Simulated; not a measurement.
# Ba2FeMoO6: further runs on the relaxed cell, part 2 of 3

Aim: for Ba2FeMoO6, relax it again with other functionals.

DFT PBE, scalar-relativistic, plane waves, PAW. Earlier steps stand in the parts before. Steps at another level of theory say so in their titles or inputs.

### 3 The cell under PBE+D3(BJ)

Contents of input.yaml:

```yaml
crystal:
  lattice:
    - [0.0, 4.0635415812, 4.0635415812]
    - [4.0635415812, 0.0, 4.0635415812]
    - [4.0635415812, 4.0635415812, 0.0]
  atoms:
    - { symbol: Ba, position: [0.25, 0.25, 0.25] }
    - { symbol: Ba, position: [0.75, 0.75, 0.75] }
    - { symbol: Fe, position: [0.5, 0.5, 0.5], spin: 3.91 }
    - { symbol: Mo, position: [0.0, 0.0, 0.0], spin: -0.18 }
    - { symbol: O, position: [0.758868745, 0.241131255, 0.241131255] }
    - { symbol: O, position: [0.241131255, 0.758868745, 0.241131255] }
    - { symbol: O, position: [0.241131255, 0.758868745, 0.758868745] }
    - { symbol: O, position: [0.758868745, 0.241131255, 0.758868745] }
    - { symbol: O, position: [0.241131255, 0.241131255, 0.758868745] }
    - { symbol: O, position: [0.758868745, 0.758868745, 0.241131255] }
basis:
  ecutwfc: 420
kpoints:
  mp_grid: { grid: [8, 8, 8] }
hamiltonian:
  xc: pbe
  dispersion: d3bj
scf:
  occupations: { method: gaussian, width: 0.1 }
output:
  forces: true
  stress: true
  eigenvalues: true
  populations: true
  write_density: true
  write_potential: true
  elf: true
  volumetric_format: npy
magnetization:
  spin_polarized: true
relax:
  adjacent_minimum: "off"
  f_tol: 0.005
  max_steps: 50
  cell: { stress_tol: 0.05 }
```

Launch:

```sh
dft run input.yaml --threads 2 --pin off --max-ram 5120MiB --backend cpu --events-out ev --progress --plain --runs-dir out
```

The log of the run:

```text
Warning: RAYON_NUM_THREADS=2 ignored (pool sized by the plan → 2); use --threads N
Engine: dft, x86_64-unknown-linux-gnu
Pseudopotentials: kind: paw
Pseudopotential: Ba, paw, valence charge 10, recommended cutoff 420 eV (normal), Ba.paw
Pseudopotential: Fe, paw, valence charge 16, recommended cutoff 420 eV (normal), Fe.paw
Pseudopotential: Mo, paw, valence charge 14, recommended cutoff 420 eV (normal), Mo.paw
Pseudopotential: O, paw, valence charge 6, recommended cutoff 420 eV (normal), O.paw
Functional definition: PBE
  parameter kappa = 0.804
  parameter beta = 0.06672455060314922
  exchange = pbe_x(kappa = kappa, mu = beta*pi^2/3)
  correlation = pbe_c(beta = beta)
Crystal: 10 atoms, lattice volume = 134.197 Å³
Basis set: ecut = 420 eV, 2685 PW (Γ), exchange–correlation on 80×80×80 points (8 copies of the dense FFT grid, shifted against one another)
Bands: 56, of which v1, the nominal top of the filled ones, is band 43 counted from 1 (42 counted from 0)
Symmetry: 48 space group operations
Space group: Fm-3m (ITA 225), of the structure as read, at distance tolerance 5.1e-5 Å
Magnetic group: BNS 225.116 (UNI 1618), of the structure as read, at distance tolerance 5.1e-5 Å
k-points: 29 of 512
Non-local potential: Ba, projectors of the file, l = 0: 3, l = 1: 2, l = 2: 2, l = 3: 2
Non-local potential: Fe, projectors of the file, l = 0: 3, l = 1: 2, l = 2: 3, l = 3: 1
Non-local potential: Mo, projectors of the file, l = 0: 3, l = 1: 2, l = 2: 2, l = 3: 1
Non-local potential: O, projectors of the file, l = 0: 2, l = 1: 2, l = 2: 1
PAW form: soft (Blöchl's): semilocal exchange-correlation on the pseudo side does not see the compensation charge
PAW one-centre angular grid: Ba, 194 points (default); XC on 64 Gauss nodes
PAW one-centre angular grid: Fe, 590 points (default); XC on 64 Gauss nodes
PAW one-centre angular grid: Mo, 590 points (default); XC on 64 Gauss nodes
PAW one-centre angular grid: O, 110 points (default); XC on 64 Gauss nodes
Initial density: superposition of atomic densities (chi_scale 0.1, normalization cell, long waves kept (reshape's long-wave potential 0.00 eV rms))
Starting moments: Σ|m| = 4.09 μB on 2 of 10 sites
Initial wavefunctions: pseudopotential atomic-orbital guess
Functional: x = pbe(κ = 0.804, μ = 0.2195149727645171), c = pbe(β = 0.06672455060314922)
SCF iter   1: F=—  HF=-24752.656897 eV  |F-HF|=—  |Δ(HF+E_count)|=         —  Δρ=5.36e-2 (↑5.36e-2 ↓4.89e-2)  dr2=2.62e1  dr2_m=1.83e-1  M=4.000 μB ∫|m|=4.143 μB  β_m=0.30  ethr=3.10e-3  ⟨swp⟩=10.9  Hψ=16218  notcnv=0
Mixer restart at iter 1: flushing history
preconditioner: auto → Kerker (q_TF=auto, 2.533 Å⁻¹)  [metal: Δε(μ)=0.053 eV  Ē_g=11.779 eV  σ=0.100 eV  W_gap=0.29  n_scr=26 (ndim 8)  ℏωp=26.0 eV  f_vac=0.000  D(μ)=3.29/eV (n_scr^D=14)]
spin=Collinear: Kerker preconditioning applied to the charge; magnetization (m = ρ↑ − ρ↓) channel mixes plain (no charge-response kernel on spin).
SCF iter   2: F=—  HF=-24752.667625 eV  |F-HF|=—  |Δ(HF+E_count)|=   1.07e-2  Δρ=3.33e-2 (↑3.33e-2 ↓3.22e-2)  dr2=1.27e1  dr2_m=9.14e-2  M=4.000 μB ∫|m|=4.247 μB  β_m=0.54  ethr=3.10e-3  ⟨swp⟩=3.4  Hψ=7035  notcnv=0  defer=330
SCF iter   3: F=—  HF=-24750.515618 eV  |F-HF|=—  |Δ(HF+E_count)|=    2.15e0  Δρ=1.15e-2 (↑1.15e-2 ↓1.02e-2)  dr2=1.12e0  dr2_m=1.09e-2  M=4.000 μB ∫|m|=4.406 μB  β_m=0.56  ethr=3.10e-3  ⟨swp⟩=4.6  Hψ=8363  notcnv=0  defer=353
SCF iter   4: F=—  HF=-24750.320549 eV  |F-HF|=—  |Δ(HF+E_count)|=   1.95e-1  Δρ=1.00e-2 (↑5.96e-3 ↓1.00e-2)  dr2=4.14e-1  dr2_m=1.02e-2  M=4.000 μB ∫|m|=4.566 μB  β_m=0.78  ethr=1.30e-3  ⟨swp⟩=4.3  Hψ=6540  notcnv=0  defer=375
SCF iter   5: F=—  HF=-24750.522116 eV  |F-HF|=—  |Δ(HF+E_count)|=   2.02e-1  Δρ=3.16e-3 (↑2.15e-3 ↓3.16e-3)  dr2=6.61e-2  dr2_m=2.07e-3  M=4.000 μB ∫|m|=4.636 μB  β_m=0.87  ethr=4.81e-4  ⟨swp⟩=4.0  Hψ=6562  notcnv=0  defer=379
SCF iter   6: F=—  HF=-24750.514462 eV  |F-HF|=—  |Δ(HF+E_count)|=         —  Δρ=2.13e-3 (↑1.72e-3 ↓2.13e-3)  dr2=1.36e-2  dr2_m=5.63e-4  M=4.000 μB ∫|m|=4.654 μB  β_m=0.87  ethr=7.69e-5  ⟨swp⟩=2.6  Hψ=5858  notcnv=0  defer=379
Mixer restart at iter 6: flushing history
SCF iter   7: F=—  HF=-24750.515891 eV  |F-HF|=—  |Δ(HF+E_count)|=   1.43e-3  Δρ=1.16e-3 (↑1.16e-3 ↓9.35e-4)  dr2=4.44e-3  dr2_m=2.91e-4  M=4.000 μB ∫|m|=4.661 μB  β_m=0.80  ethr=1.58e-5  ⟨swp⟩=2.4  Hψ=6113  notcnv=0  defer=379
SCF iter   8: F=—  HF=-24750.514753 eV  |F-HF|=—  |Δ(HF+E_count)|=   1.14e-3  Δρ=7.83e-4 (↑3.52e-4 ↓7.83e-4)  dr2=1.55e-3  dr2_m=1.19e-4  M=4.000 μB ∫|m|=4.652 μB  β_m=0.90  ethr=5.16e-6  ⟨swp⟩=2.0  Hψ=5986  notcnv=0  defer=379
SCF iter   9: F=—  HF=-24750.515015 eV  |F-HF|=—  |Δ(HF+E_count)|=   2.62e-4  Δρ=8.75e-4 (↑6.56e-4 ↓8.75e-4)  dr2=2.39e-3  dr2_m=4.39e-5  M=4.000 μB ∫|m|=4.663 μB  β_m=0.62  ethr=1.80e-6  ⟨swp⟩=2.6  Hψ=6040  notcnv=0  defer=379
SCF iter  10: F=—  HF=-24750.514628 eV  |F-HF|=—  |Δ(HF+E_count)|=   3.87e-4  Δρ=3.78e-4 (↑2.11e-4 ↓3.78e-4)  dr2=3.87e-4  dr2_m=1.39e-5  M=4.000 μB ∫|m|=4.659 μB  β_m=0.81  ethr=1.80e-6  ⟨swp⟩=2.1  Hψ=5286  notcnv=0  defer=379
SCF iter  11: F=—  HF=-24750.514599 eV  |F-HF|=—  |Δ(HF+E_count)|=   2.94e-5  Δρ=8.90e-5 (↑6.80e-5 ↓8.90e-5)  dr2=4.23e-5  dr2_m=3.06e-7  M=4.000 μB ∫|m|=4.658 μB  β_m=0.85  ethr=4.49e-7  ⟨swp⟩=1.9  Hψ=4272  notcnv=0  defer=379
SCF iter  12: F=—  HF=-24750.514552 eV  |F-HF|=—  |Δ(HF+E_count)|=   4.67e-5  Δρ=1.58e-5 (↑5.91e-6 ↓1.58e-5)  dr2=5.62e-7  dr2_m=9.48e-8  M=4.000 μB ∫|m|=4.656 μB  β_m=0.92  ethr=4.92e-8  ⟨swp⟩=2.1  Hψ=5403  notcnv=0  defer=379
SCF iter  13: F=—  HF=-24750.514552 eV  |F-HF|=—  |Δ(HF+E_count)|=   2.12e-7  Δρ=3.93e-6 (↑1.81e-6 ↓3.93e-6)  dr2=3.51e-8  dr2_m=3.39e-9  M=4.000 μB ∫|m|=4.656 μB  β_m=0.96  ethr=6.53e-10  ⟨swp⟩=2.0  Hψ=5659  notcnv=0  defer=379
iter 14 did not close the SCF: its close was put off until two iterations running show no level that it waits for move by more than its bar (scf_convergence_deferred on its scf_iter line)
SCF iter  14: F=-24750.514552 eV  HF=-24750.514552 eV  |F-HF|=1.86e-8  |Δ(HF+E_count)|=   1.66e-8  Δρ=2.34e-6 (↑1.32e-6 ↓2.34e-6)  dr2=2.45e-8  dr2_m=1.65e-9  M=4.000 μB ∫|m|=4.656 μB  β_m=0.98  ethr=4.08e-11  ⟨swp⟩=21.2  Hψ=29060  notcnv=0
iter 15 did not close the SCF: its close was put off until two iterations running show no level that it waits for move by more than its bar (scf_convergence_deferred on its scf_iter line)
SCF iter  15: F=-24750.514552 eV  HF=-24750.514552 eV  |F-HF|=8.28e-9  |Δ(HF+E_count)|=   1.26e-9  Δρ=1.86e-6 (↑4.05e-7 ↓1.86e-6)  dr2=9.65e-9  dr2_m=7.72e-10  M=4.000 μB ∫|m|=4.656 μB  β_m=0.99  ethr=2.85e-11  ⟨swp⟩=5.1  Hψ=16681  notcnv=0
SCF iter  16: F=-24750.514552 eV  HF=-24750.514552 eV  |F-HF|=3.27e-11  |Δ(HF+E_count)|=  4.07e-10  Δρ=1.36e-7 (↑1.36e-7 ↓8.54e-8)  dr2=6.18e-11  dr2_m=2.55e-12  M=4.000 μB ∫|m|=4.656 μB  ethr=1.12e-11  ⟨swp⟩=5.0  Hψ=16557  notcnv=0
SCF 1 converged in 16 iterations: F = -24750.514552 eV  dr2 = 6.18e-11
relax step   1: F+E_penalty+E_count = -24750.51455226 eV  Δ(F+E_penalty+E_count) = +0.000e0 eV  max|allowed force component| = 2.716e-3 eV/Å  Δτ_max = 0.0000 Å  P = -2.706 GPa  Ω = 134.197 Å³  (16 SCF iters, accepted)
[... from here on, the SCF cycles and remarks between the steps are left out ...]
relax step   2: F+E_penalty+E_count = -24750.54449535 eV  Δ(F+E_penalty+E_count) = -2.994e-2 eV  max|allowed force component| = 8.871e-2 eV/Å  Δτ_max = 0.0036 Å  P = +0.427 GPa  Ω = 131.476 Å³  energy of the carried Pulay correction = +9.138e-3 eV  (10 SCF iters, dr2 threshold 1.00e-6 eV, accepted)
relax step   3: F+E_penalty+E_count = -24750.54456530 eV  Δ(F+E_penalty+E_count) = -6.995e-5 eV  max|allowed force component| = 3.220e-2 eV/Å  Δτ_max = 0.0014 Å  P = +0.034 GPa  Ω = 131.707 Å³  energy of the carried Pulay correction = +8.357e-3 eV  (9 SCF iters, dr2 threshold 4.92e-7 eV, accepted)
relax step   4: F+E_penalty+E_count = -24750.54474222 eV  Δ(F+E_penalty+E_count) = -1.769e-4 eV  max|allowed force component| = 2.589e-3 eV/Å  Δτ_max = 0.0011 Å  P = -0.013 GPa  Ω = 131.688 Å³  energy of the carried Pulay correction = +8.420e-3 eV  (8 SCF iters, dr2 threshold 6.48e-8 eV, accepted)
relax step   5: F+E_penalty+E_count = -24750.53716742 eV  Δ(F+E_penalty+E_count) = +7.575e-3 eV  max|allowed force component| = 2.828e-3 eV/Å  Δτ_max = 0.0000 Å  P = -0.114 GPa  Ω = 131.688 Å³  stress off target by 1.14e-1 GPa  SCF on the basis re-selected at this cell (its energy is not comparable with the rows above)  (10 SCF iters)
relax step   6: F+E_penalty+E_count = -24750.53756910 eV  Δ(F+E_penalty+E_count) = -4.017e-4 eV  max|allowed force component| = 1.532e-4 eV/Å  Δτ_max = 0.0004 Å  P = -0.001 GPa  Ω = 131.581 Å³  energy of the carried Pulay correction = +3.605e-4 eV  (8 SCF iters, dr2 threshold 3.24e-8 eV, accepted)
relax step   7: F+E_penalty+E_count = -24750.53691500 eV  Δ(F+E_penalty+E_count) = +6.541e-4 eV  max|allowed force component| = 1.104e-4 eV/Å  Δτ_max = 0.0000 Å  P = -0.004 GPa  Ω = 131.581 Å³  stress off target by 3.72e-3 GPa  SCF on the basis re-selected at this cell (its energy is not comparable with the rows above)  (8 SCF iters)
basis re-selected at this cell: Δ(F+E_penalty+E_count) = +6.541e-4 eV, ΔP = -0.003 GPa vs the last step (what re-selecting the basis moved, of the pressure what is left beyond the Pulay correction that the steps carried, after the strain that the cell walked since its last selection, with what the two solves' SCF thresholds leave and, on support functions, any second-order correction that the steps lacked; it is no measure of the basis error at this ecutwfc). This SCF's stress stands 3.72e-3 GPa from its target on what of the cell is left free (relax.cell.stress_tol is 5.00e-2 GPa) and its largest allowed force component is 1.10e-4 eV/Å (relax.f_tol is 5.00e-3 eV/Å): within both
SCF converged after 8 iterations
Magnetization: 4.0000 μB (45.0000 up, 41.0000 down)
Absolute magnetization: 4.6670 μB (∫|ρ↑−ρ↓|, with the PAW one-centre terms)
Spin contamination: 0.2835 ħ² per cell (⟨S²⟩ above its minimum at these occupations)
Per-site moments (μB) at R_I (Å): [(-0.004205012865218895, 1.1778143680689153), (-0.0042050128652187935, 1.1778143680689153), (3.540486213537004, 0.8594969666124599), (-0.1619385362087067, 0.8057504709661197), (0.0819885227988677, 0.8057504709661197), (0.08198852279886769, 0.8057504709661197), (0.08198852279886776, 0.8057504709661197), (0.08198852279886763, 0.8057504709661197), (0.08198852279886765, 0.8057504709661197), (0.08198852279886787, 0.8057504709661197)]
Free energy (F): -24750.536915 eV
Harris-Foulkes:  -24750.536915 eV  (|F-HF|=3.64e-12)
Internal energy: -24750.532146 eV  (E = F + TS)
E sigma→0 (E₀):  -24750.534530 eV
Entropy (-TS):   -0.004769 eV (-0.477 meV/atom)
Fermi energy:    12.552093 eV
--- Per-component energies (eV) ---
  E_band       = -415.453532
  E_kinetic    = 2169.834303
  E_local      = -6611.918854  (includes V_loc(G=0)·N_el)
  E_nonlocal   = 769.207495
  E_hartree    = 2601.876751
  E_xc         = -1081.401392
  E_vxc        = -1218.536993  (∫ρ·V_xc dr)
  E_paw        = -15967.721980  (= ΣΔE_a)
  E_vpaw       = -727.808066  (= ΣTr[D̂ρ^β])
  E_aug_tail   = 0.015019  (compensation charges beyond the density's cutoff)
  E_ewald      = -6628.126506
  E_disp       = -2.296981  (pairwise vdW)
  E_smearing   = -0.004769  (= −TS)
  E_closure    = 0.000000  (closes the sum)
  Σ components = -24750.536915   (vs F -24750.536915, Δ=0.00e0)
--- Forces (eV/Å), atoms counted from 1 ---
  atom   1  Ba    -0.00000000    -0.00000000     0.00000000
  atom   2  Ba     0.00000000     0.00000000    -0.00000000
  atom   3  Fe     0.00000000     0.00000000     0.00000000
  atom   4  Mo    -0.00000000     0.00000000     0.00000000
  atom   5  O     -0.00011041    -0.00000000     0.00000000
  atom   6  O      0.00000000    -0.00011041     0.00000000
  atom   7  O      0.00011041     0.00000000     0.00000000
  atom   8  O     -0.00000000     0.00011041    -0.00000000
  atom   9  O      0.00000000     0.00000000    -0.00011041
  atom  10  O      0.00000000    -0.00000000     0.00011041
  max |Σ_I F_I| component: 1.94e-17 eV/Å
--- Stress (GPa, compression-positive) ---
       -0.003722      -0.000000      -0.000000
       -0.000000      -0.003722       0.000000
       -0.000000      -0.000000      -0.003722
  P = ⅓ Tr σ = -0.0037 GPa (-0.037 kbar)
--- Band table (eV; the first three rows and the last of 58) ---
  k-point 0 ↑: bands = ["-77.6738", "-50.5871", "-43.6960", "-43.6960", "-43.6960", "-24.6915", "-24.6915", "-24.6915", "-14.2470", "-14.0100", "-6.5776", "-5.9981", "-5.9981", "-5.5821", "-5.5821", "-5.5821", "-0.1079", "-0.1079", "-0.1079", "0.5730", "0.5730", "0.5730", "5.4069", "5.6124", "5.6124", "7.3255", "7.3255", "7.3255", "7.9653", "7.9653", "7.9653", "9.1099", "9.1099", "9.1099", "9.2616", "9.2616", "9.2616", "10.0936", "10.0936", "10.0936", "10.3628", "10.3628", "10.3632", "10.3632", "10.3632", "13.4783", "13.4783", "13.4783", "15.6321", "15.6321", "17.1366", "17.1366", "17.1366", "17.2561", "18.4872", "18.4872"]
[... 3 lines left out ...]
--- Relaxed structure (5 steps of the walk, 5 accepted, 2 SCFs on fresh bases) ---
  F+E_penalty+E_count = -24750.53691500 eV   max|allowed force component| = 1.104e-4 eV/Å   (the final SCF, on the basis selected at the relaxed cell)
  cell:  # Å, volume = 131.5814 Å³
    - [-6.4010610848294564e-34, 4.0369634850389815, 4.0369634850389815]
    - [4.0369634850389815, 2.1496100448821997e-34, 4.0369634850389815]
    - [4.0369634850389815, 4.0369634850389815, -3.964836363096881e-34]
  atoms:
    - { symbol: Ba, position: [0.24999999999999997, 0.24999999999999997, 0.24999999999999997] }
    - { symbol: Ba, position: [0.75, 0.75, 0.75] }
    - { symbol: Fe, position: [0.49999999999999994, 0.49999999999999994, 0.49999999999999994] }
    - { symbol: Mo, position: [4.0021819051941276e-20, 2.668121270129401e-21, -8.004363810388288e-21] }
    - { symbol: O, position: [0.7580688452709003, 0.24193115472909948, 0.24193115472909948] }
    - { symbol: O, position: [0.24193115472909948, 0.7580688452709003, 0.24193115472909948] }
    - { symbol: O, position: [0.24193115472909943, 0.7580688452709005, 0.7580688452709003] }
    - { symbol: O, position: [0.7580688452709005, 0.24193115472909943, 0.7580688452709003] }
    - { symbol: O, position: [0.24193115472909948, 0.24193115472909948, 0.7580688452709003] }
    - { symbol: O, position: [0.7580688452709005, 0.7580688452709005, 0.24193115472909943] }
--- Löwdin populations: 10 sites ---
  site symbol       q [e]    m [muB]
     0     Ba      8.2289    -0.0043
     1     Ba      8.2289    -0.0043
     2     Fe     14.7204     3.6593
     3     Mo     12.6208    -0.2896
     4      O      6.8983     0.1081
     5      O      6.8983     0.1081
     6      O      6.8983     0.1081
     7      O      6.8983     0.1081
     8      O      6.8983     0.1081
     9      O      6.8983     0.1081
  spilling = 0.009433 (of n_electrons = 86.000000)
```

Wall time 80 s (2 threads of Intel Xeon 6975P-C (Granite Rapids), shared host); peak memory 0.74 GiB.

Relaxation path:

```csv
step,E - E(step 1) (eV/cell),largest force component (eV/Å),pressure (GPa),volume (Å³)
1,0.0000,0.0027,-2.71,134.20
2,-0.0299,0.0887,0.43,131.48
3,-0.0300,0.0322,0.03,131.71
4,-0.0302,0.0026,-0.01,131.69
5,-0.0226,0.0028,-0.11,131.69
6,-0.0230,0.0002,0.00,131.58
7,-0.0224,0.0001,0.00,131.58
```

Step 1 is the start. Steps 5, 7 each repeat the geometry before them on a plane-wave basis chosen anew, so the energy can jump there without any move.

Lengths and angles in the start's conventional setting:

|  | before | after | change |
| --- | --- | --- | --- |
| a (Å) | 8.127 | 8.074 | -0.7 % |
| b (Å) | 8.127 | 8.074 | -0.7 % |
| c (Å) | 8.127 | 8.074 | -0.7 % |
| volume (Å³/atom) | 13.42 | 13.16 | -1.9 % |
| shortest distance (Å) | 1.960 | 1.953 | -0.3 % |
| space group (0.01 Å) | Fm-3m | Fm-3m | same |

Forces and stress were held to the start's 48 operations: a distortion of lower symmetry was not tested.

By site:

```csv
atom,moment in the atom's sphere (μB),Löwdin electrons
Ba1,0.00,8.23
Ba2,0.00,8.23
Fe3,3.54,14.72
Mo4,-0.16,12.62
O5,0.08,6.90
O6,0.08,6.90
O7,0.08,6.90
O8,0.08,6.90
O9,0.08,6.90
O10,0.08,6.90
```

The Löwdin counts miss 0.81 of the 86 electrons, which the atomic orbitals do not span, so they are no charges.

Axes a, b and c in the maps are those of this run's conventional cell (a, b, c = 8.074, 8.074, 8.074 Å).

Density in a lattice plane of the grid's cell (edges 8.07 and 8.07 Å, at 0.000 of the third edge), which holds Fe and Mo and O.

Values in e/Å³, 12 rows by 12 columns:
```
 3.00  0.80  0.56  1.41  0.35  0.46  2.98  0.46  0.35  1.41  0.57  0.80
 2.08  0.56  0.10  0.08  0.08  0.35  1.08  0.35  0.08  0.08  0.10  0.57
 7.38  1.41  0.08  0.03  0.08  1.41  7.38  1.41  0.08  0.03  0.08  1.41
 1.08  0.35  0.08  0.08  0.10  0.56  2.08  0.57  0.10  0.08  0.08  0.35
 2.98  0.46  0.35  1.41  0.56  0.80  3.00  0.80  0.57  1.41  0.35  0.46
31.28  2.98  1.08  7.38  2.08  3.00  6.24  3.00  2.08  7.38  1.08  2.98
 2.98  0.46  0.35  1.41  0.57  0.80  3.00  0.80  0.56  1.41  0.35  0.46
 1.08  0.35  0.08  0.08  0.10  0.57  2.08  0.56  0.10  0.08  0.08  0.35
 7.38  1.41  0.08  0.03  0.08  1.41  7.38  1.41  0.08  0.03  0.08  1.41
 2.08  0.57  0.10  0.08  0.08  0.35  1.08  0.35  0.08  0.08  0.10  0.56
 3.00  0.80  0.57  1.41  0.35  0.46  2.98  0.46  0.35  1.41  0.56  0.80
 6.24  3.00  2.08  7.38  1.08  2.98 31.28  2.98  1.08  7.38  2.08  3.00
```
Columns run along the first of these edges and rows up along the second, over one cell in 12 and 12 even steps from the bottom left corner. Atoms in the plane (fractional): Fe at (0.00, 0.50), Fe at (0.50, 0.00), Mo at (0.00, 0.00), Mo at (0.50, 0.50), O at (0.24, 0.00), O at (0.74, 0.50), O at (0.26, 0.50), O at (0.76, 1.00), O at (0.00, 0.24), O at (0.50, 0.74), O at (0.00, 0.76), O at (0.50, 0.26).

ELF in the same plane.

Values, 12 rows by 12 columns:
```
0.61 0.27 0.59 0.81 0.48 0.14 0.35 0.14 0.48 0.81 0.59 0.27
0.78 0.59 0.06 0.10 0.05 0.48 0.76 0.48 0.04 0.10 0.06 0.59
0.31 0.81 0.10 0.01 0.10 0.81 0.31 0.81 0.10 0.01 0.10 0.81
0.76 0.48 0.05 0.10 0.06 0.59 0.78 0.59 0.06 0.10 0.04 0.48
0.35 0.14 0.48 0.81 0.59 0.27 0.61 0.27 0.59 0.81 0.48 0.14
0.88 0.35 0.76 0.31 0.78 0.61 0.22 0.61 0.78 0.31 0.76 0.35
0.35 0.14 0.48 0.81 0.59 0.27 0.61 0.27 0.59 0.81 0.48 0.14
0.76 0.48 0.04 0.10 0.06 0.59 0.78 0.59 0.06 0.10 0.05 0.48
0.31 0.81 0.10 0.01 0.10 0.81 0.31 0.81 0.10 0.01 0.10 0.81
0.78 0.59 0.06 0.10 0.04 0.48 0.76 0.48 0.05 0.10 0.06 0.59
0.61 0.27 0.59 0.81 0.48 0.14 0.35 0.14 0.48 0.81 0.59 0.27
0.22 0.61 0.78 0.31 0.76 0.35 0.88 0.35 0.76 0.31 0.78 0.61
```
Columns run along the first of these edges and rows up along the second, over one cell in 12 and 12 even steps from the bottom left corner. Atoms in the plane (fractional): Fe at (0.00, 0.50), Fe at (0.50, 0.00), Mo at (0.00, 0.00), Mo at (0.50, 0.50), O at (0.24, 0.00), O at (0.74, 0.50), O at (0.26, 0.50), O at (0.76, 1.00), O at (0.00, 0.24), O at (0.50, 0.74), O at (0.00, 0.76), O at (0.50, 0.26).

Both are smooth fields of the valence electrons: close to the nuclei they are not physical.

Spin density (up less down) in a lattice plane of the grid's cell (edges 8.07 and 8.07 Å, at 0.000 of the third edge), which holds Fe and Mo and O.

Ten even steps from '0' (-0.08 e/Å³) to '9' (8.54 e/Å³):
```
000000000002420000000000
000000000000000000000000
000000000000000000000000
000000000000000000000000
000000000000000000000000
000000000000000000000000
000000000000000000000000
000000000000000000000000
420000000000000000000002
951000000000000000000015
420000000000000000000002
000000000000000000000000
000000000000000000000000
000000000000000000000000
000000000000000000000000
000000000000000000000000
000000000000000000000000
000000000000000000000000
000000000002420000000000
000000000015951000000000
```
Columns run along the first of these edges and rows up along the second, over one cell in 24 and 20 even steps from the bottom left corner. Atoms in the plane (fractional): Fe at (0.00, 0.50), Fe at (0.50, 0.00), Mo at (0.00, 0.00), Mo at (0.50, 0.50), O at (0.24, 0.00), O at (0.74, 0.50), O at (0.26, 0.50), O at (0.76, 1.00), O at (0.00, 0.24), O at (0.50, 0.74), O at (0.00, 0.76), O at (0.50, 0.26).

Outside the cores ELF peaks at 0.83 in the shell around O, 0.6 Å from O; 0.83 beside O, off the lines to its neighbours, 0.6 Å from O.

(Part 2 of 3 ends here.)
